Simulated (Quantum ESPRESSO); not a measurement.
# CSO (Cm) in Quantum ESPRESSO: further runs, part 2 of 2

Quantum ESPRESSO 7.5.

## Step 3: Phonons, PW91

The input, pw.in:

```
&CONTROL
  calculation = 'scf'
  prefix = 'pwscf'
  outdir = './tmp'
  pseudo_dir = './pseudo'
  tprnfor = .true.
  tstress = .true.
  disk_io = 'low'
/
&SYSTEM
  ibrav = 0
  celldm(1) = 8
  nat = 3
  ntyp = 3
  ecutwfc = 45
  ecutrho = 360
  nbnd = 14
  input_dft = 'pw91'
  occupations = 'smearing'
  smearing = 'fd'
  degauss = 0.00367493
/
&ELECTRONS
  conv_thr = 6d-10
  electron_maxstep = 120
  mixing_beta = 0.5
/
ATOMIC_SPECIES
S     32.0600 s_pbe_v1.4.uspp.F.UPF
O     15.9990 o_pbe_v1.2.uspp.F.UPF
C     12.0110 c_pbe_v1.2.uspp.F.UPF
CELL_PARAMETERS alat
  0.6143301209915  -0.8569579635264   0.0000000000000
  0.6143301209915   0.8569579635264   0.0000000000000
 -0.2199145155957   0.0000000000000   0.9783166476814
ATOMIC_POSITIONS crystal
S      0.3116820000    0.3116820000    0.9985050000
O      0.7837420000    0.7837420000    0.4364290000
C      0.5803870000    0.5803870000    0.2483450000
K_POINTS automatic
4 4 4 1 1 1
```

The input, relax.in:

```
&CONTROL
  calculation = 'vc-relax'
  prefix = 'pwscf'
  outdir = './tmp'
  pseudo_dir = './pseudo'
  tprnfor = .true.
  tstress = .true.
  disk_io = 'low'
  nstep = 40
  forc_conv_thr = 0.0001
  etot_conv_thr = 1d-06
/
&SYSTEM
  ibrav = 0
  celldm(1) = 8
  nat = 3
  ntyp = 3
  ecutwfc = 45
  ecutrho = 360
  nbnd = 14
  input_dft = 'pw91'
  occupations = 'smearing'
  smearing = 'fd'
  degauss = 0.00367493
/
&ELECTRONS
  conv_thr = 6d-10
  electron_maxstep = 120
  mixing_beta = 0.5
/
&IONS
  ion_dynamics = 'bfgs'
/
&CELL
  cell_dynamics = 'bfgs'
  press = 0
  press_conv_thr = 0.2
/
ATOMIC_SPECIES
S     32.0600 s_pbe_v1.4.uspp.F.UPF
O     15.9990 o_pbe_v1.2.uspp.F.UPF
C     12.0110 c_pbe_v1.2.uspp.F.UPF
CELL_PARAMETERS alat
  0.6143301209915  -0.8569579635264  -0.0000000000000
  0.6143301209915   0.8569579635264   0.0000000000000
 -0.2199145155957   0.0000000000000   0.9783166476814
ATOMIC_POSITIONS crystal
S      0.3116820000    0.3116820000    0.9985050000
O      0.7837420000    0.7837420000    0.4364290000
C      0.5803870000    0.5803870000    0.2483450000
K_POINTS automatic
4 4 4 1 1 1
```

The input, scf2.in:

```
&CONTROL
  calculation = 'scf'
  prefix = 'pwscf'
  outdir = './tmp'
  pseudo_dir = './pseudo'
  tprnfor = .true.
  tstress = .true.
  disk_io = 'low'
/
&SYSTEM
  ibrav = 0
  celldm(1) = 8
  nat = 3
  ntyp = 3
  ecutwfc = 45
  ecutrho = 360
  nbnd = 14
  input_dft = 'pw91'
  occupations = 'fixed'
/
&ELECTRONS
  conv_thr = 1d-13
  electron_maxstep = 120
  mixing_beta = 0.5
  startingpot = 'file'
  startingwfc = 'file'
/
ATOMIC_SPECIES
S     32.0600 s_pbe_v1.4.uspp.F.UPF
O     15.9990 o_pbe_v1.2.uspp.F.UPF
C     12.0110 c_pbe_v1.2.uspp.F.UPF
CELL_PARAMETERS alat
  0.6662598103448  -0.8656373260686  -0.0203433989658
  0.6662598103448   0.8656373260686  -0.0203433989658
 -0.2712240585816  -0.0000000000000   1.0317380286574
ATOMIC_POSITIONS crystal
S      0.3229485897    0.3229485897    0.9994837698
O      0.7727860149    0.7727860149    0.4351910179
C      0.5800763955    0.5800763955    0.2486042122
K_POINTS automatic
4 4 4 1 1 1
```

The input, ph.in:

```
phonons of CSO
&INPUTPH
  prefix = 'pwscf'
  outdir = './tmp'
  tr2_ph = 1d-18
  fildyn = 'dyn'
  niter_ph = 90
  alpha_mix(1) = 0.7
  epsil = .true.
/
0.0000000000 0.0000000000 0.0000000000
```

The input, dynmat.in:

```
&INPUT
  fildyn = 'dyn'
  asr = 'crystal'
  lperm = .true.
  filout = 'dynmat.disp'
  fileig = 'dynmat.eig'
/
```

The input, dynmat_lo.in:

```
&INPUT
  fildyn = 'dyn'
  asr = 'crystal'
  filout = 'dynmat_lo.disp'
  fileig = 'dynmat_lo.eig'
  q(1) = 0
  q(2) = 0
  q(3) = 1
/
```

Potentials or basis: GBRV 1.5 PBE.

Command:

```
$ OMP_NUM_THREADS=1 mpirun -n 4 pw.x -nk 2 -in pw.in > pw.out
$ OMP_NUM_THREADS=1 mpirun -n 4 pw.x -nk 2 -in relax.in > relax.out
$ OMP_NUM_THREADS=1 mpirun -n 4 pw.x -nk 2 -in scf2.in > scf2.out
$ OMP_NUM_THREADS=1 mpirun -n 4 ph.x -nk 2 -in ph.in > ph.out
$ OMP_NUM_THREADS=1 mpirun -n 1 dynmat.x -in dynmat.in > dynmat.out
$ OMP_NUM_THREADS=1 mpirun -n 1 dynmat.x -in dynmat_lo.in > dynmat_lo.out
```

pw.out:

```text
This program is part of the open-source Quantum ESPRESSO suite
     for quantum simulation of materials; please cite
         "P. Giannozzi et al., J. Phys.:Condens. Matter 21 395502 (2009);
         "P. Giannozzi et al., J. Phys.:Condens. Matter 29 465901 (2017);
         "P. Giannozzi et al., J. Chem. Phys. 152 154105 (2020);
     in publications or presentations arising from this work. More details at

     IMPORTANT: XC functional enforced from input :
     Exchange-correlation= PW91
                           (   1   4   2   2   0   0   0)
     Any further DFT definition will be discarded
     Please, verify this is what you really want

     Message from routine setup:
     using ibrav=0 with symmetry is DISCOURAGED, use correct ibrav instead

     K-points division:     npool     =       2
     Subspace diagonalization in iterative solution of the eigenvalue problem:
     a serial algorithm will be used

     --------------------
     sticks:   dense  smooth     PW     G-vecs:    dense   smooth      PW
     Min         964     478    141                30415    10717    1761
     Max         965     479    142                30418    10718    1762
     Sum        1929     957    283                60833    21435    3523

     Using Slab Decomposition

     bravais-lattice index     =            0
     lattice parameter (alat)  =       8.0000  a.u.
     unit-cell volume          =     527.4007 (a.u.)^3
     number of atoms/cell      =            3
     number of atomic types    =            3
     number of electrons       =        16.00
     number of Kohn-Sham states=           14
     kinetic-energy cutoff     =      45.0000  Ry
     charge density cutoff     =     360.0000  Ry
     scf convergence threshold =      6.0E-10
     mixing beta               =       0.5000
     number of iterations used =            8  plain     mixing
     Exchange-correlation= PW91
                           (   1   4   2   2   0   0   0)

     celldm(1)=   8.000000  celldm(2)=   0.000000  celldm(3)=   0.000000
     celldm(4)=   0.000000  celldm(5)=   0.000000  celldm(6)=   0.000000

     crystal axes: (cart. coord. in units of alat)
               a(1) = (   0.614330  -0.856958   0.000000 )
               a(2) = (   0.614330   0.856958   0.000000 )
               a(3) = (  -0.219915   0.000000   0.978317 )

[... 58 lines left out ...]
                       cart. coord. in units 2pi/alat
        k(    1) = (   0.2034737   0.0000000   0.1735091), wk =   0.0625000
        k(    2) = (   0.2034737   0.0000000   0.4290501), wk =   0.0625000
        k(    3) = (   0.2034737   0.0000000  -0.3375729), wk =   0.0625000
        k(    4) = (   0.2034737   0.0000000  -0.0820319), wk =   0.0625000
        k(    5) = (   0.4069473   0.1458648   0.2192476), wk =   0.1250000
        k(    6) = (   0.4069473   0.1458648   0.4747886), wk =   0.1250000
[... 12 lines left out ...]
        k(   19) = (   0.0000000  -0.4375944   0.1277705), wk =   0.1250000
        k(   20) = (   0.0000000  -0.4375944   0.3833115), wk =   0.1250000

     Dense  grid:    60833 G-vectors     FFT dimensions: (  54,  54,  50)

     Smooth grid:    21435 G-vectors     FFT dimensions: (  40,  40,  36)

     Initial potential from superposition of free atoms

     starting charge      15.9999, renormalised to      16.0000
     Starting wfcs are   12 randomized atomic wfcs +    2 random wfcs

     Self-consistent Calculation

     iteration #  1     ecut=    45.00 Ry     beta= 0.50
     Davidson diagonalization with overlap
     ethr =  1.00E-02,  avg # of iterations =  7.0

     total energy              =     -67.84904578 Ry
     estimated scf accuracy    <       0.32926885 Ry
[... 57 lines left out ...]
     iteration # 10     ecut=    45.00 Ry     beta= 0.50
     Davidson diagonalization with overlap
     ethr =  4.12E-12,  avg # of iterations =  3.4

     End of self-consistent calculation

          k = 0.2035 0.0000 0.1735 (  2688 PWs)   bands (ev):

   -22.9858 -15.2879  -8.0608  -6.4491  -6.1276  -6.1147  -2.1060  -2.0893
     3.3038   3.3639   4.5944   6.6735   8.6467   8.9062
[... 33 lines left out ...]
   -22.9823 -15.2750  -8.0388  -6.5537  -6.1961  -6.1081  -2.2949  -1.9749
     3.1925   3.5087   5.8173   6.5091   8.0004   8.7445

          k =-0.2035-0.2917 0.0820 (  2701 PWs)   bands (ev):

   -22.9837 -15.2548  -8.3640  -6.3149  -6.1298  -5.9933  -2.1698  -2.0082
     3.0435   3.1560   5.1797   6.4845   8.2595   9.3103

          k =-0.2035-0.2917 0.3376 (  2677 PWs)   bands (ev):

   -22.9780 -15.2281  -8.3704  -6.4065  -6.1928  -6.0491  -2.1759  -2.0863
     3.1418   3.3600   5.3101   6.7005   8.4478   9.2226

          k =-0.2035-0.2917-0.4291 (  2680 PWs)   bands (ev):

   -22.9773 -15.2459  -8.0643  -6.5150  -6.3555  -6.1540  -2.2454  -2.1494
     3.3900   3.6350   5.9548   6.8277   7.4638   8.9225

          k =-0.2035-0.2917-0.1735 (  2703 PWs)   bands (ev):

   -22.9829 -15.2724  -8.0639  -6.4968  -6.2024  -6.1077  -2.2775  -2.0414
     3.2695   3.4722   5.6037   6.5360   7.8898   9.0227

          k = 0.0000-0.1459 0.1278 (  2691 PWs)   bands (ev):
[... 36 lines left out ...]
   -22.9753 -15.2269  -8.1086  -6.4855  -6.3078  -6.2176  -2.4001  -2.2866
     3.5374   3.7055   5.8249   7.0678   8.1888   8.8105

     the Fermi energy is     1.6956 ev

!    total energy              =     -67.95882767 Ry
     estimated scf accuracy    <          2.5E-10 Ry
     smearing contrib. (-TS)   =      -0.00000000 Ry
     internal energy E=F+TS    =     -67.95882767 Ry

     The total energy is F=E-TS. E is the sum of the following terms:
     one-electron contribution =     -44.49928407 Ry
     hartree contribution      =      26.96348011 Ry
     xc contribution           =     -19.19475240 Ry
     ewald contribution        =     -31.22827131 Ry

     convergence has been achieved in  10 iterations

     Forces acting on atoms (cartesian axes, Ry/au):

     atom    1 type  1   force =    -0.00482035    0.00000000   -0.00439393
     atom    2 type  2   force =    -0.01475126   -0.00000000   -0.01242036
     atom    3 type  3   force =     0.01957160   -0.00000000    0.01681429

     Total force =     0.032866     Total SCF correction =     0.000029

     Computing stress (Cartesian axis) and pressure

          total   stress  (Ry/bohr**3)                   (kbar)     P=        1.42
   0.00001426  -0.00000000  -0.00002141            2.10       -0.00       -3.15
   0.00000000   0.00000680  -0.00000000            0.00        1.00       -0.00
  -0.00002141   0.00000000   0.00000800           -3.15        0.00        1.18

=------------------------------------------------------------------------------=
   JOB DONE.
=------------------------------------------------------------------------------=
```

relax.out:

```text
This program is part of the open-source Quantum ESPRESSO suite
     for quantum simulation of materials; please cite
         "P. Giannozzi et al., J. Phys.:Condens. Matter 21 395502 (2009);
         "P. Giannozzi et al., J. Phys.:Condens. Matter 29 465901 (2017);
         "P. Giannozzi et al., J. Chem. Phys. 152 154105 (2020);
[... 568 lines left out ...]
   0.00000000  -0.00000084  -0.00000000            0.00       -0.12       -0.00
  -0.00000159  -0.00000000   0.00000073           -0.23       -0.00        0.11

=------------------------------------------------------------------------------=
   JOB DONE.
=------------------------------------------------------------------------------=
```

Results:

- Free energy: -924.6477 eV
- Relaxed volume: 29.86 Å³/atom
- Relaxed cell: a = 4.625 Å, b = 4.625 Å, c = 4.516 Å, α = 99.97°, β = 99.97°, γ = 104.80°
- Space group after relaxing (to 0.05 Å): Cm (No. 8)
- Pressure after relaxing: 0.0 GPa
- Largest force after relaxing: 0.005 eV/Å
- Electronic dielectric tensor (diagonal): 2.13, 1.70, 2.05
- Born charges (mean of the diagonal): S -0.29; O -0.84; C +1.13 e
- Highest phonon frequency at Γ, LO-TO splitting left out: 2057 cm⁻¹
- Static dielectric tensor (diagonal): 2.30, 1.92, 2.21

Forces in eV/Å, atoms in the order of the input:
```
S    0.003  0.000  0.002
O   -0.004  0.000 -0.003
C    0.001  0.000  0.001
```

Step by step:
```tsv
step	energy change (eV)	largest force (eV/Å)	pressure (GPa)	volume (Å³)
1	0.0000	0.6634	0.14	78.15
2	0.0175	2.2754	1.34	78.21
3	-0.0018	0.0216	0.39	78.17
4	-0.0021	0.1063	0.19	78.33
5	-0.0031	0.1519	0.13	78.73
6	-0.0046	0.1729	0.08	79.33
7	-0.0067	0.1690	0.06	80.24
8	-0.0094	0.1404	0.05	81.61
9	-0.0125	0.0910	0.06	83.68
10	-0.0151	0.0508	0.09	86.85
11	-0.0158	0.0501	0.06	89.17
12	-0.0159	0.0275	0.01	89.76
13	-0.0159	0.0074	-0.02	89.94
14	-0.0160	0.0089	-0.03	89.93
15	-0.0160	0.0119	-0.03	89.89
16	-0.0160	0.0163	-0.02	89.82
17	-0.0160	0.0212	-0.02	89.73
18	-0.0161	0.0270	-0.01	89.62
19	-0.0161	0.0339	0.00	89.48
20	-0.0162	0.0417	0.02	89.32
21	-0.0163	0.0492	0.03	89.14
22	-0.0165	0.0529	0.05	89.02
23	-0.0166	0.0447	0.05	89.11
24	-0.0167	0.0229	0.02	89.41
25	-0.0168	0.0047	0.00	89.58
26	-0.0168	0.0021	-0.01	89.57
```

Final structure:
```
S O C
1.0
     2.82056   -3.66460   -0.08612
     2.82056    3.66460   -0.08612
    -1.14820    0.00000    4.36778
S O C
1 1 1
Cartesian
  0.6742 0.0000 4.3099
  3.8597 0.0000 1.7677
  2.9868 0.0000 0.9859
```

Levels at points of the mesh, in eV from the valence-band top:
```
           k point  band 4  band 5  band 6  band 7  band 8  band 9  band 10  band 11  band 12  band 13
(0.12, 0.12, 0.12)   -4.41   -4.19   -4.19   -0.09   -0.08    5.36     5.37     6.39     8.48    10.39
```

Phonon frequencies in cm⁻¹ (negative: imaginary):
| q point | frequencies |
| --- | --- |
| (0.000, 0.000, 0.000) | -25 -17 21 45 53 507 508 868 2057 |

Electronic dielectric tensor:
```
2.13 0.00 0.38
0.00 1.70 0.00
0.38 0.00 2.05
```

Born effective charge tensors (e):
atom 1, S
```
-0.51  0.00 -0.50
 0.00  0.04  0.00
-0.50  0.00 -0.40
```
atom 2, O
```
-1.30  0.00 -1.02
 0.00 -0.15  0.00
-1.03  0.00 -1.08
```
atom 3, C
```
1.80 0.00 1.53
0.00 0.11 0.00
1.52 0.00 1.48
```

Optical modes at Γ, degenerate ones joined, polar ones without the macroscopic field:
| cm⁻¹ | components | symmetry | active in | IR intensity, summed ((D/Å)²/amu) |
| --- | --- | --- | --- | --- |
| 42 | 1 | A'' | IR and Raman | 0.02 |
| 53 | 1 | A' | IR and Raman | 0.02 |
| 507 | 1 | A'' | IR and Raman | 0.04 |
| 508 | 1 | A' | IR and Raman | 0.04 |
| 868 | 1 | A' | IR and Raman | 0.13 |
| 2057 | 1 | A' | IR and Raman | 27.00 |

Zone-centre frequencies without and with the macroscopic field along z (cm⁻¹):
|  | optical modes in rising order |
| --- | --- |
| without | 42 53 507 508 868 2057 |
| with the field | 42 54 507 508 868 2091 |

Static dielectric tensor, electrons and zone-centre modes:
```
2.30 0.00 0.38
0.00 1.92 0.00
0.38 0.00 2.21
```

Caveat: the potentials were made for another functional, which shifts forces and pressure.
